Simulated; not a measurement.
# ZnCu: candidate structures, part 2 of 3

Aim: relax 2 candidate structures of ZnCu by the same steps and rank them by energy.

DFT PBE, scalar-relativistic, plane waves, PAW. The steps go on from the part before.

## Step 7: Probe: one point at the start (candidate B)

Input file input.yaml:

```yaml
crystal:
  lattice:
    - [1.488039, -2.121279, 0.0]
    - [1.488039, 2.121279, 0.0]
    - [0.0, 0.0, 4.140746]
  atoms:
    - { symbol: Zn, position: [0.5, 0.5, 0.5] }
    - { symbol: Cu, position: [0.0, 0.0, 0.0] }
basis:
  ecutwfc: 420
kpoints:
  mp_grid: { grid: [8, 8, 4] }
hamiltonian:
  xc: pbe
scf:
  occupations: { method: gaussian, width: 0.1 }
  lower_state_search: "off"
output:
  forces: true
  stress: true
  eigenvalues: true
```

On the command line:

```sh
$ dft run input.yaml --threads 1 --pin off --max-ram 2560MiB --backend cpu --events-out ev --progress --plain --runs-dir out
```

What it wrote, cut to the lines that bear on the results:

```text
[...]
SCF converged after 6 iterations
Free energy (F): -9944.312040 eV
[...]
E sigma→0 (E₀):  -9944.310899 eV
Entropy (-TS):   -0.002282 eV (-1.141 meV/atom)
Fermi energy:    14.040757 eV
[...]
--- Forces (eV/Å), atoms counted from 1 ---
  atom   1  Zn     0.00000000     0.00000000     0.00000000
  atom   2  Cu    -0.00000000     0.00000000     0.00000000
[...]
--- Stress (GPa, compression-positive) ---
        1.820593       0.000000       0.000000
        0.000000      -3.102103       0.000000
        0.000000       0.000000       1.466829
  P = ⅓ Tr σ = 0.0618 GPa (0.618 kbar)
--- Band table (eV; the first three rows and the last of 63) ---
  k-point 0: bands = ["-98.7112", "-56.1178", "-56.0472", "-56.0359", "3.8255", "6.0517", "6.1957", "6.8862", "6.9055", "7.0970", "10.0445", "10.5987", "11.5977", "11.6334", "11.7212", "12.4272", "16.2036", "28.1396", "28.9546", "32.0956"]
[...]
```

It took 5.3 s on 1 thread of an x86-64 CPU, shared host; peak memory 0.34 GiB.

Read-out: pressure 0.1 GPa, largest force 0.00 eV/Å, gap on this mesh none (metal). The gap decides the next run's mesh: 22×22×14 points.

## Step 8: Full relaxation (candidate B)

Changes to input.yaml since step 7:

```diff
@@ -11,3 +11,3 @@
 kpoints:
-  mp_grid: { grid: [8, 8, 4] }
+  mp_grid: { grid: [22, 22, 14] }
 hamiltonian:
@@ -16,3 +16,2 @@
   occupations: { method: gaussian, width: 0.1 }
-  lower_state_search: "off"
 output:
@@ -21 +20,6 @@
   eigenvalues: true
+relax:
+  adjacent_minimum: "off"
+  f_tol: 0.01
+  max_steps: 80
+  cell: { stress_tol: 0.05 }
```

On the command line:

```sh
$ dft run input.yaml --threads 1 --pin off --max-ram 2560MiB --backend cpu --events-out ev --progress --plain --runs-dir out
```

What it wrote:

```text
Warning: RAYON_NUM_THREADS=1 ignored (pool sized by the plan → 1); use --threads N
Engine: dft, x86_64-unknown-linux-gnu
Pseudopotentials: kind: paw
Pseudopotential: Zn, paw, valence charge 12, recommended cutoff 420 eV (normal), Zn.paw
Pseudopotential: Cu, paw, valence charge 19, recommended cutoff 420 eV (normal), Cu.paw
Functional definition: PBE
  parameter kappa = 0.804
  parameter beta = 0.06672455060314922
  exchange = pbe_x(kappa = kappa, mu = beta*pi^2/3)
  correlation = pbe_c(beta = beta)
Crystal: 2 atoms, lattice volume = 26.141 Å³
Basis set: ecut = 420 eV, 507 PW (Γ), exchange–correlation on 36×36×60 points (8 copies of the dense FFT grid, shifted against one another)
Bands: 20, of which v1, the nominal top of the filled ones, is band 16 counted from 1 (15 counted from 0)
Symmetry: 8 space group operations
Space group: Cmmm (ITA 65), of the structure as read, at distance tolerance 3.0e-5 Å
k-points: 1064 of 6776
Non-local potential: Zn, projectors of the file, l = 0: 2, l = 1: 2, l = 2: 3, l = 3: 1
Non-local potential: Cu, projectors of the file, l = 0: 3, l = 1: 2, l = 2: 3, l = 3: 1
PAW form: soft (Blöchl's): semilocal exchange-correlation on the pseudo side does not see the compensation charge
PAW one-centre angular grid: Zn, 590 points (default); XC on 64 Gauss nodes
PAW one-centre angular grid: Cu, 590 points (default); XC on 64 Gauss nodes
Initial density: superposition of atomic densities (neutral atoms: chi_scale 0, normalization atom), corrected by the library's trained network
Initial wavefunctions: pseudopotential atomic-orbital guess
Functional: x = pbe(κ = 0.804, μ = 0.2195149727645171), c = pbe(β = 0.06672455060314922)
SCF iter   1: F=—  HF=-9944.298809 eV  |F-HF|=—  |Δ(HF+E_count)|=         —  Δρ=3.04e-3  dr2=1.71e-3  ethr=1.77e-3  ⟨swp⟩=5.3  Hψ=90974  notcnv=0
preconditioner: auto → none  [metal: Δε(μ)=0.008 eV  Ē_g=12.612 eV  σ=0.100 eV  W_gap=0.05  n_scr=6 (ndim 8)  ℏωp=34.8 eV  f_vac=0.000  D(μ)=0.60/eV (n_scr^D=2)  sad-step TF]
SCF iter   2: F=—  HF=-9944.299229 eV  |F-HF|=—  |Δ(HF+E_count)|=   4.21e-4  Δρ=1.24e-3  dr2=3.27e-4  ethr=5.53e-6  ⟨swp⟩=2.2  Hψ=41787  notcnv=0
SCF iter   3: F=—  HF=-9944.299212 eV  |F-HF|=—  |Δ(HF+E_count)|=   1.74e-5  Δρ=4.20e-4  dr2=3.61e-5  ethr=1.06e-6  ⟨swp⟩=1.1  Hψ=21278  notcnv=0
SCF iter   4: F=—  HF=-9944.299222 eV  |F-HF|=—  |Δ(HF+E_count)|=   1.02e-5  Δρ=3.71e-5  dr2=3.89e-7  ethr=1.16e-7  ⟨swp⟩=2.0  Hψ=27481  notcnv=0
SCF iter   5: F=—  HF=-9944.299222 eV  |F-HF|=—  |Δ(HF+E_count)|=   3.70e-7  Δρ=2.53e-5  dr2=3.00e-7  ethr=1.26e-9  ⟨swp⟩=2.0  Hψ=37497  notcnv=0
SCF iter   6: F=-9944.299222 eV  HF=-9944.299222 eV  |F-HF|=9.76e-9  |Δ(HF+E_count)|=   1.23e-7  Δρ=6.39e-6  dr2=1.07e-8  ethr=3.23e-10  ⟨swp⟩=4.3  Hψ=93653  notcnv=0
SCF 1 converged in 6 iterations: F = -9944.299222 eV  dr2 = 1.07e-8
relax step   1: F+E_penalty+E_count = -9944.29922210 eV  Δ(F+E_penalty+E_count) = +0.000e0 eV  max|allowed force component| = 3.057e-30 eV/Å  Δτ_max = 0.0000 Å  P = +0.203 GPa  Ω = 26.141 Å³  (6 SCF iters, dr2 threshold 1.00e-7 eV, accepted)
Crystal: 2 atoms, lattice volume = 26.168 Å³
Initial density: handed on by an earlier stage of this run
Initial wavefunctions: those handed on with the density
iter 1 solved again at ethr=1.16e-7 eV; its pass at ethr=3.10e-3 eV (dr2=3.60e-5 eV) is discarded
SCF iter   1: F=—  HF=-9944.300712 eV  |F-HF|=—  |Δ(HF+E_count)|=         —  Δρ=4.88e-4  dr2=3.06e-5  ethr=1.16e-7  ⟨swp⟩=2.6  Hψ=127792  notcnv=0
preconditioner: auto → none  [metal: Δε(μ)=0.003 eV  Ē_g=12.585 eV  σ=0.100 eV  W_gap=0.02  n_scr=6 (ndim 8)  ℏωp=34.8 eV  f_vac=0.000  D(μ)=0.61/eV (n_scr^D=2)]
SCF iter   2: F=—  HF=-9944.300726 eV  |F-HF|=—  |Δ(HF+E_count)|=   1.47e-5  Δρ=1.83e-4  dr2=3.38e-6  ethr=9.88e-8  ⟨swp⟩=2.1  Hψ=26146  notcnv=0
SCF iter   3: F=—  HF=-9944.300727 eV  |F-HF|=—  |Δ(HF+E_count)|=   5.12e-7  Δρ=6.86e-5  dr2=6.36e-7  ethr=1.09e-8  ⟨swp⟩=2.0  Hψ=27917  notcnv=0
iter 4 did not close the SCF: its close was put off for the readings that it lacked (scf_convergence_deferred on its scf_iter line)
SCF iter   4: F=-9944.300727 eV  HF=-9944.300727 eV  |F-HF|=3.50e-9  |Δ(HF+E_count)|=   3.61e-8  Δρ=9.30e-6  dr2=9.25e-9  ethr=2.05e-9  ⟨swp⟩=2.3  Hψ=31294  notcnv=0
iter 5 did not close the SCF: its close was put off for the readings that it lacked (scf_convergence_deferred on its scf_iter line)
SCF iter   5: F=-9944.300727 eV  HF=-9944.300727 eV  |F-HF|=5.12e-9  |Δ(HF+E_count)|=   7.32e-9  Δρ=4.38e-6  dr2=2.77e-9  ethr=2.98e-11  ⟨swp⟩=2.1  Hψ=34257  notcnv=0
SCF iter   6: F=-9944.300727 eV  HF=-9944.300727 eV  |F-HF|=1.64e-11  |Δ(HF+E_count)|=   1.31e-9  Δρ=4.03e-7  dr2=1.58e-11  ethr=8.92e-12  ⟨swp⟩=2.0  Hψ=67760  notcnv=0
SCF 2 converged in 6 iterations: F = -9944.300727 eV  dr2 = 1.58e-11
relax step   2: F+E_penalty+E_count = -9944.30072687 eV  Δ(F+E_penalty+E_count) = -1.505e-3 eV  max|allowed force component| = 0.000e0 eV/Å  Δτ_max = 0.0000 Å  P = +0.078 GPa  Ω = 26.168 Å³  energy of the carried Pulay correction = -2.174e-5 eV  (6 SCF iters, dr2 threshold 2.00e-7 eV, accepted)
Crystal: 2 atoms, lattice volume = 25.883 Å³
Basis set: ecut = 420 eV, 503 PW (Γ), exchange–correlation on 36×36×60 points (8 copies of the dense FFT grid, shifted against one another)
iter 1 solved again at ethr=1.62e-5 eV; its pass at ethr=3.10e-3 eV (dr2=5.01e-3 eV) is discarded
SCF iter   1: F=—  HF=-9944.313769 eV  |F-HF|=—  |Δ(HF+E_count)|=         —  Δρ=5.62e-3  dr2=5.01e-3  ethr=1.62e-5  ⟨swp⟩=2.4  Hψ=148135  notcnv=0
preconditioner: auto → none  [metal: Δε(μ)=0.001 eV  Ē_g=12.644 eV  σ=0.100 eV  W_gap=0.01  n_scr=6 (ndim 8)  ℏωp=35.0 eV  f_vac=0.000  D(μ)=0.51/eV (n_scr^D=2)]
SCF iter   2: F=—  HF=-9944.312998 eV  |F-HF|=—  |Δ(HF+E_count)|=   7.72e-4  Δρ=1.57e-3  dr2=2.91e-4  ethr=1.62e-5  ⟨swp⟩=2.2  Hψ=26782  notcnv=0
SCF iter   3: F=—  HF=-9944.312983 eV  |F-HF|=—  |Δ(HF+E_count)|=   1.45e-5  Δρ=6.03e-4  dr2=4.75e-5  ethr=9.37e-7  ⟨swp⟩=2.0  Hψ=30776  notcnv=0
SCF iter   4: F=—  HF=-9944.313001 eV  |F-HF|=—  |Δ(HF+E_count)|=   1.77e-5  Δρ=1.31e-4  dr2=1.95e-6  ethr=1.53e-7  ⟨swp⟩=2.1  Hψ=34237  notcnv=0
SCF iter   5: F=—  HF=-9944.313002 eV  |F-HF|=—  |Δ(HF+E_count)|=   7.07e-7  Δρ=5.03e-5  dr2=3.39e-7  ethr=6.29e-9  ⟨swp⟩=2.3  Hψ=37091  notcnv=0
SCF iter   6: F=-9944.313002 eV  HF=-9944.313002 eV  |F-HF|=1.89e-8  |Δ(HF+E_count)|=   9.23e-8  Δρ=1.17e-5  dr2=1.43e-8  ethr=6.45e-10  ⟨swp⟩=6.5  Hψ=107304  notcnv=0
SCF 3 converged in 6 iterations: F = -9944.313002 eV  dr2 = 1.43e-8
relax step   3: F+E_penalty+E_count = -9944.31300163 eV  Δ(F+E_penalty+E_count) = -1.227e-2 eV  max|allowed force component| = 3.155e-30 eV/Å  Δτ_max = 0.0000 Å  P = +1.259 GPa  Ω = 25.883 Å³  energy of the carried Pulay correction = +2.218e-4 eV  (6 SCF iters, dr2 threshold 2.00e-7 eV, accepted)
[... from here on, the SCF cycles and remarks between the steps are left out ...]
relax step   4: F+E_penalty+E_count = -9944.32739152 eV  Δ(F+E_penalty+E_count) = -1.439e-2 eV  max|allowed force component| = 3.162e-30 eV/Å  Δτ_max = 0.0000 Å  P = +0.141 GPa  Ω = 26.084 Å³  energy of the carried Pulay correction = +5.469e-5 eV  (6 SCF iters, dr2 threshold 2.00e-7 eV, accepted)
relax step   5: F+E_penalty+E_count = -9944.33866304 eV  Δ(F+E_penalty+E_count) = -1.127e-2 eV  max|allowed force component| = 0.000e0 eV/Å  Δτ_max = 0.0000 Å  P = +1.172 GPa  Ω = 25.718 Å³  energy of the carried Pulay correction = +3.695e-4 eV  (6 SCF iters, dr2 threshold 2.00e-7 eV, accepted)
relax step   6: F+E_penalty+E_count = -9944.33190801 eV  Δ(F+E_penalty+E_count) = +6.755e-3 eV  max|allowed force component| = 6.144e-30 eV/Å  Δτ_max = 0.0000 Å  P = -2.315 GPa  Ω = 26.180 Å³  energy of the carried Pulay correction = -1.557e-5 eV  (6 SCF iters, dr2 threshold 2.00e-7 eV, rejected (line search))
relax step   7: F+E_penalty+E_count = -9944.34002629 eV  Δ(F+E_penalty+E_count) = -1.363e-3 eV  max|allowed force component| = 3.155e-30 eV/Å  Δτ_max = 0.0000 Å  P = +0.147 GPa  Ω = 25.876 Å³  energy of the carried Pulay correction = +2.387e-4 eV  (8 SCF iters, accepted)
relax step   8: F+E_penalty+E_count = -9944.34009262 eV  Δ(F+E_penalty+E_count) = -6.632e-5 eV  max|allowed force component| = 2.603e-29 eV/Å  Δτ_max = 0.0000 Å  P = +0.003 GPa  Ω = 25.895 Å³  energy of the carried Pulay correction = +2.254e-4 eV  (6 SCF iters, dr2 threshold 1.72e-7 eV, accepted)
relax step   9: F+E_penalty+E_count = -9944.35343597 eV  Δ(F+E_penalty+E_count) = -1.334e-2 eV  max|allowed force component| = 2.603e-29 eV/Å  Δτ_max = 0.0000 Å  P = +0.954 GPa  Ω = 25.895 Å³  stress off target by 2.80e0 GPa  SCF on the basis re-selected at this cell (its energy is not comparable with the rows above)  (7 SCF iters)
relax step  10: F+E_penalty+E_count = -9944.36502792 eV  Δ(F+E_penalty+E_count) = -1.159e-2 eV  max|allowed force component| = 9.861e-32 eV/Å  Δτ_max = 0.0000 Å  P = +0.683 GPa  Ω = 25.937 Å³  energy of the carried Pulay correction = -6.841e-5 eV  (6 SCF iters, dr2 threshold 2.00e-7 eV, accepted)
relax step  11: F+E_penalty+E_count = -9944.37768008 eV  Δ(F+E_penalty+E_count) = -1.265e-2 eV  max|allowed force component| = 6.311e-30 eV/Å  Δτ_max = 0.0000 Å  P = +0.363 GPa  Ω = 25.968 Å³  energy of the carried Pulay correction = -1.453e-4 eV  (6 SCF iters, dr2 threshold 2.00e-7 eV, accepted)
relax step  12: F+E_penalty+E_count = -9944.38058273 eV  Δ(F+E_penalty+E_count) = -2.903e-3 eV  max|allowed force component| = 6.508e-30 eV/Å  Δτ_max = 0.0000 Å  P = +0.185 GPa  Ω = 25.983 Å³  energy of the carried Pulay correction = -1.707e-4 eV  (6 SCF iters, dr2 threshold 2.00e-7 eV, accepted)
relax step  13: F+E_penalty+E_count = -9944.38086655 eV  Δ(F+E_penalty+E_count) = -2.838e-4 eV  max|allowed force component| = 3.274e-29 eV/Å  Δτ_max = 0.0000 Å  P = +0.029 GPa  Ω = 26.012 Å³  energy of the carried Pulay correction = -1.987e-4 eV  (6 SCF iters, dr2 threshold 2.00e-7 eV, accepted)
relax step  14: F+E_penalty+E_count = -9944.38091819 eV  Δ(F+E_penalty+E_count) = -5.164e-5 eV  max|allowed force component| = 2.682e-29 eV/Å  Δτ_max = 0.0000 Å  P = +0.096 GPa  Ω = 25.995 Å³  energy of the carried Pulay correction = -1.897e-4 eV  (6 SCF iters, dr2 threshold 3.17e-8 eV, accepted)
relax step  15: F+E_penalty+E_count = -9944.38089799 eV  Δ(F+E_penalty+E_count) = +2.020e-5 eV  max|allowed force component| = 1.302e-29 eV/Å  Δτ_max = 0.0000 Å  P = -0.055 GPa  Ω = 26.029 Å³  energy of the carried Pulay correction = -2.144e-4 eV  (6 SCF iters, dr2 threshold 2.58e-8 eV, accepted)
relax step  16: F+E_penalty+E_count = -9944.38090920 eV  Δ(F+E_penalty+E_count) = -1.121e-5 eV  max|allowed force component| = 9.861e-32 eV/Å  Δτ_max = 0.0000 Å  P = +0.000 GPa  Ω = 26.016 Å³  energy of the carried Pulay correction = -2.053e-4 eV  (6 SCF iters, dr2 threshold 8.59e-9 eV, accepted)
relax step  17: F+E_penalty+E_count = -9944.38197502 eV  Δ(F+E_penalty+E_count) = -1.066e-3 eV  max|allowed force component| = 9.861e-32 eV/Å  Δτ_max = 0.0000 Å  P = +0.109 GPa  Ω = 26.016 Å³  stress off target by 3.10e-1 GPa  SCF on the basis re-selected at this cell (its energy is not comparable with the rows above)  (7 SCF iters)
relax step  18: F+E_penalty+E_count = -9944.38208920 eV  Δ(F+E_penalty+E_count) = -1.142e-4 eV  max|allowed force component| = 0.000e0 eV/Å  Δτ_max = 0.0000 Å  P = +0.013 GPa  Ω = 26.037 Å³  energy of the carried Pulay correction = -1.234e-5 eV  (6 SCF iters, dr2 threshold 2.00e-7 eV, accepted)
relax step  19: F+E_penalty+E_count = -9944.38209732 eV  Δ(F+E_penalty+E_count) = -8.118e-6 eV  max|allowed force component| = 3.227e-29 eV/Å  Δτ_max = 0.0000 Å  P = +0.002 GPa  Ω = 26.040 Å³  energy of the carried Pulay correction = -1.368e-5 eV  (6 SCF iters, dr2 threshold 1.21e-8 eV, accepted)
iter 1 solved again at ethr=3.48e-8 eV; its pass at ethr=3.10e-3 eV (dr2=1.08e-5 eV) is discarded
SCF iter   1: F=—  HF=-9944.382082 eV  |F-HF|=—  |Δ(HF+E_count)|=         —  Δρ=1.68e-4  dr2=1.56e-7  ethr=3.48e-8  ⟨swp⟩=3.2  Hψ=154742  notcnv=0
SCF iter   2: F=—  HF=-9944.382105 eV  |F-HF|=—  |Δ(HF+E_count)|=   2.32e-5  Δρ=8.42e-5  dr2=3.92e-8  ethr=5.04e-10  ⟨swp⟩=1.6  Hψ=25803  notcnv=0
SCF iter   3: F=—  HF=-9944.382110 eV  |F-HF|=—  |Δ(HF+E_count)|=   5.44e-6  Δρ=2.10e-6  dr2=6.80e-10  ethr=1.26e-10  ⟨swp⟩=1.0  Hψ=21283  notcnv=0
iter 4 did not close the SCF: its close was put off for the readings that it lacked (scf_convergence_deferred on its scf_iter line)
SCF iter   4: F=-9944.382110 eV  HF=-9944.382110 eV  |F-HF|=1.46e-11  |Δ(HF+E_count)|=  7.64e-11  Δρ=2.80e-7  dr2=8.02e-12  ethr=2.19e-12  ⟨swp⟩=2.0  Hψ=32880  notcnv=0
iter 5 did not close the SCF: its close was put off for the readings that it lacked (scf_convergence_deferred on its scf_iter line)
SCF iter   5: F=-9944.382110 eV  HF=-9944.382110 eV  |F-HF|=1.82e-12  |Δ(HF+E_count)|=  2.36e-11  Δρ=7.54e-8  dr2=6.28e-13  ethr=1.00e-12  ⟨swp⟩=1.0  Hψ=21280  notcnv=0
iter 6 did not close the SCF: its close was put off for the readings that it lacked (scf_convergence_deferred on its scf_iter line)
SCF iter   6: F=-9944.382110 eV  HF=-9944.382110 eV  |F-HF|=0.00e0  |Δ(HF+E_count)|=  1.82e-12  Δρ=3.07e-8  dr2=1.03e-13  ethr=1.00e-12  ⟨swp⟩=1.0  Hψ=21280  notcnv=0
iter 7 did not close the SCF: its close was put off for the readings that it lacked (scf_convergence_deferred on its scf_iter line)
SCF iter   7: F=-9944.382110 eV  HF=-9944.382110 eV  |F-HF|=0.00e0  |Δ(HF+E_count)|=  1.82e-12  Δρ=5.89e-9  dr2=4.82e-15  ethr=1.00e-12  ⟨swp⟩=1.0  Hψ=21280  notcnv=0
SCF iter   8: F=-9944.382110 eV  HF=-9944.382110 eV  |F-HF|=0.00e0  |Δ(HF+E_count)|=  1.82e-12  Δρ=1.13e-9  dr2=1.30e-16  ethr=1.00e-12  ⟨swp⟩=3.2  Hψ=75188  notcnv=0
SCF 20 converged in 8 iterations: F = -9944.382110 eV  dr2 = 1.30e-16
relax step  20: F+E_penalty+E_count = -9944.38211019 eV  Δ(F+E_penalty+E_count) = -1.287e-5 eV  max|allowed force component| = 3.226e-29 eV/Å  Δτ_max = 0.0000 Å  P = +0.001 GPa  Ω = 26.040 Å³  stress off target by 8.10e-3 GPa  SCF on the basis re-selected at this cell (its energy is not comparable with the rows above)  (8 SCF iters)
basis re-selected at this cell: Δ(F+E_penalty+E_count) = -1.287e-5 eV, ΔP = -0.001 GPa vs the last step (what re-selecting the basis moved, of the pressure what is left beyond the Pulay correction that the steps carried, after the strain that the cell walked since its last selection, with what the two solves' SCF thresholds leave and, on support functions, any second-order correction that the steps lacked; it is no measure of the basis error at this ecutwfc). This SCF's stress stands 8.10e-3 GPa from its target on what of the cell is left free (relax.cell.stress_tol is 5.00e-2 GPa) and its largest allowed force component is 3.23e-29 eV/Å (relax.f_tol is 1.00e-2 eV/Å): within both
SCF converged after 8 iterations
Free energy (F): -9944.382110 eV
Harris-Foulkes:  -9944.382110 eV  (|F-HF|=0.00e0)
Internal energy: -9944.379471 eV  (E = F + TS)
E sigma→0 (E₀):  -9944.380790 eV
Entropy (-TS):   -0.002639 eV (-1.320 meV/atom)
Fermi energy:    14.200633 eV
--- Per-component energies (eV) ---
  E_band       = -327.147214
  E_kinetic    = 431.174749
  E_local      = -5856.332895  (includes V_loc(G=0)·N_el)
  E_nonlocal   = 1000.972978
  E_hartree    = 2555.194185
  E_xc         = -227.515485
  E_vxc        = -168.546434  (∫ρ·V_xc dr)
  E_paw        = -3488.307463  (= ΣΔE_a)
  E_vpaw       = -844.803904  (= ΣTr[D̂ρ^β])
  E_aug_tail   = -0.000079  (compensation charges beyond the density's cutoff)
  E_ewald      = -4359.565461
  E_smearing   = -0.002639  (= −TS)
  E_closure    = -0.000000  (closes the sum)
  Σ components = -9944.382110   (vs F -9944.382110, Δ=0.00e0)
--- Forces (eV/Å), atoms counted from 1 ---
  atom   1  Zn    -0.00000000    -0.00000000     0.00000000
  atom   2  Cu    -0.00000000     0.00000000     0.00000000
  max |Σ_I F_I| component: 5.93e-29 eV/Å
--- Stress (GPa, compression-positive) ---
        0.008095      -0.000000      -0.000000
       -0.000000      -0.005949       0.000000
       -0.000000       0.000000       0.001169
  P = ⅓ Tr σ = 0.0011 GPa (0.011 kbar)
--- Band table (eV; the first three rows and the last of 1064) ---
  k-point 0: bands = ["-98.7600", "-56.1635", "-56.1025", "-56.1023", "3.9159", "6.2273", "6.3276", "7.0318", "7.0323", "7.2405", "10.4114", "10.5799", "11.5279", "11.5280", "11.7608", "15.2126", "19.9652", "23.7030", "23.7044", "27.9774"]
  k-point 1: bands = ["-98.7600", "-56.1635", "-56.1025", "-56.1023", "3.9783", "6.2310", "6.3366", "7.0326", "7.0331", "7.2412", "10.4073", "10.5565", "11.5160", "11.5161", "11.7599", "14.7216", "20.5879", "23.7929", "23.7943", "28.0073"]
  k-point 2: bands = ["-98.7600", "-56.1636", "-56.1025", "-56.1023", "4.1634", "6.2414", "6.3634", "7.0349", "7.0354", "7.2432", "10.3957", "10.4724", "11.4829", "11.4831", "11.7572", "13.6981", "22.0203", "24.0593", "24.0606", "28.0959"]
  k-point 1063: bands = ["-98.7561", "-56.1595", "-56.1281", "-56.1279", "6.2466", "6.5361", "6.5363", "7.2022", "7.5152", "9.8546", "10.1457", "10.1465", "11.5272", "12.1059", "18.0714", "18.0762", "18.4026", "18.4081", "18.5290", "19.4305"]
--- Relaxed structure (17 steps of the walk, 16 accepted, 3 SCFs on fresh bases) ---
  F+E_penalty+E_count = -9944.38211019 eV   max|allowed force component| = 3.226e-29 eV/Å   (the final SCF, on the basis selected at the relaxed cell)
  cell:  # Å, volume = 26.0398 Å³
    - [1.914942523773718, -1.9155365958542125, 0.0]
    - [1.914942523773718, 1.9155365958542125, 0.0]
    - [0.0, 0.0, 3.549452485104458]
  atoms:
    - { symbol: Zn, position: [0.49999999999999994, 0.49999999999999994, 0.49999999999999994] }
    - { symbol: Cu, position: [6.47136917912513e-35, 6.47136917912513e-35, 0.0] }
```

Wall time 26 min (1 thread of an x86-64 CPU, shared host); peak memory 0.81 GiB.

Relaxation path:

| step | energy from step 1 (eV/cell) | largest force component (eV/Å) | pressure (GPa) | volume (Å³) |
| --- | --- | --- | --- | --- |
| 1 | 0.0000 | 0.0000 | 0.20 | 26.14 |
| 2 | -0.0015 | 0.0000 | 0.08 | 26.17 |
| 3 | -0.0138 | 0.0000 | 1.26 | 25.88 |
| 4 | -0.0282 | 0.0000 | 0.14 | 26.08 |
| 5 | -0.0394 | 0.0000 | 1.17 | 25.72 |
| 6 | -0.0327 | 0.0000 | -2.32 | 26.18 |
| 7 | -0.0408 | 0.0000 | 0.15 | 25.88 |
| 8 | -0.0409 | 0.0000 | 0.00 | 25.89 |
| 9 | -0.0542 | 0.0000 | 0.95 | 25.89 |
| 10 | -0.0658 | 0.0000 | 0.68 | 25.94 |
| 11 | -0.0785 | 0.0000 | 0.36 | 25.97 |
| 12 | -0.0814 | 0.0000 | 0.19 | 25.98 |
| 13 | -0.0816 | 0.0000 | 0.03 | 26.01 |
| 14 | -0.0817 | 0.0000 | 0.10 | 25.99 |
| 15 | -0.0817 | 0.0000 | -0.05 | 26.03 |
| 16 | -0.0817 | 0.0000 | 0.00 | 26.02 |
| 17 | -0.0828 | 0.0000 | 0.11 | 26.02 |
| 18 | -0.0829 | 0.0000 | 0.01 | 26.04 |
| 19 | -0.0829 | 0.0000 | 0.00 | 26.04 |
| 20 | -0.0829 | 0.0000 | 0.00 | 26.04 |

Step 1 is the start. Steps 9, 17, 20 each repeat the geometry before them on a plane-wave basis chosen anew, so the energy can jump there without any move. Step 6 was tried and not accepted.

Lengths and angles in the start's conventional setting:

|  | before | after | change |
| --- | --- | --- | --- |
| a (Å) | 2.976 | 3.830 | +28.7 % |
| b (Å) | 4.243 | 3.831 | -9.7 % |
| c (Å) | 4.141 | 3.549 | -14.3 % |
| volume (Å³/atom) | 13.07 | 13.02 | -0.4 % |
| shortest distance (Å) | 2.550 | 2.611 | +2.4 % |
| space group (0.01 Å) | Cmmm | P4/mmm | changed |

The run keeps the 8 symmetry operations of the start, so it could not have lowered the symmetry.

[end of part 2 of 3]
